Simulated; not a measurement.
# AlGa3Sb4: the cost of one run

Method: DFT PBEsol, scalar-relativistic, plane waves, PAW.

2 further runs of the same task are left out: 2 set aside as unsound or not needed. Runs told in other sessions of the task aren't counted.

## Step 1: The system as given

It takes space group Pm (No. 6, monoclinic). The conventional cell has a = 5.142 Å, b = 3.165 Å, c = 5.478 Å, α = 90.00°, β = 90.04°, γ = 90.00°. Al (site symmetry m) is surrounded by 4 N at 1.89 to 1.90 Å. Ga (site symmetry m) has 4 N at 1.94 to 1.95 Å in its first shell of neighbours. Ga (site symmetry m) has 4 N at 1.94 to 1.96 Å in its first shell of neighbours. Ga (site symmetry m) is surrounded by 4 N at 1.95 to 1.96 Å. N (site symmetry m) is surrounded by 1 Al at 1.89 Å and 3 Ga at 1.95 Å. Around N (site symmetry m) lie 2 Al at 1.90 Å and 2 Ga at 1.96 Å. N (site symmetry m) has 4 Ga at 1.94 to 1.95 Å in its first shell of neighbours. N (site symmetry m) has 1 Al at 1.90 Å and 3 Ga at 1.94 Å in its first shell of neighbours.

Structure file:

```xyz
8
Lattice="5.1424 0.0000 0.0001 0.0000 3.1650 0.0000 -0.0036 0.0000 5.4785" Properties=species:S:1:pos:R:3 pbc="T T T"
Al    0.0007    1.5825    3.6561
Ga    2.5654    1.5825    1.8349
Ga    2.5632    0.0000    4.5557
Ga    5.1410    0.0000    0.9105
N     0.6142    1.5825    1.8632
N     0.6020    0.0000    4.5273
N     3.1899    0.0000    0.9107
N     3.2436    1.5825    3.6559
```

It goes back to an entry of the Materials Project, which need not be the stable form.

It is the result of an earlier relaxation at this level (volume 11.15 Å³/atom; gap on the mesh: 2.36 eV).

## Step 2: The substitution N → Sb

The start of AlGa3Sb4: fractional positions of relaxed AlGa3N4, cell scaled by 1.218, a guess from tabulated radii.

## Step 3: Probe: one point at the start (AlGa3Sb4)

input.yaml

```yaml
crystal:
  lattice:
    - [6.2656084623, 0.0, 0.0001480451]
    - [0.0, 3.8563207344, 0.0]
    - [-0.004368919, 0.0, 6.6751759832]
  atoms:
    - { symbol: Al, position: [0.0006034226, 0.5, 0.6673576239] }
    - { symbol: Ga, position: [0.4991167027, 0.5, 0.3349195801] }
    - { symbol: Ga, position: [0.4990273848, 0.0, 0.8315570001] }
    - { symbol: Ga, position: [0.9998617814, 0.0, 0.1661805288] }
    - { symbol: Sb, position: [0.1196687535, 0.5, 0.3400974155] }
    - { symbol: Sb, position: [0.1176459792, 0.0, 0.826376059] }
    - { symbol: Sb, position: [0.6204436392, 0.0, 0.1662162872] }
    - { symbol: Sb, position: [0.6312323467, 0.5, 0.6672965054] }
basis:
  ecutwfc: 420
kpoints:
  mp_grid: { grid: [4, 6, 4] }
hamiltonian:
  xc: pbesol
scf:
  occupations: { method: gaussian, width: 0.1 }
output:
  forces: true
  stress: true
  eigenvalues: true
```

The run is started by

```console
$ dft run input.yaml --threads 2 --pin off --max-ram 5120MiB --backend cpu --events-out ev --progress --plain --runs-dir out
```

**Question.** How long does this run take on 2 threads of Arm Neoverse V2, shared host, and how much memory does it need?

About 16 s, with a peak of 0.58 GiB.
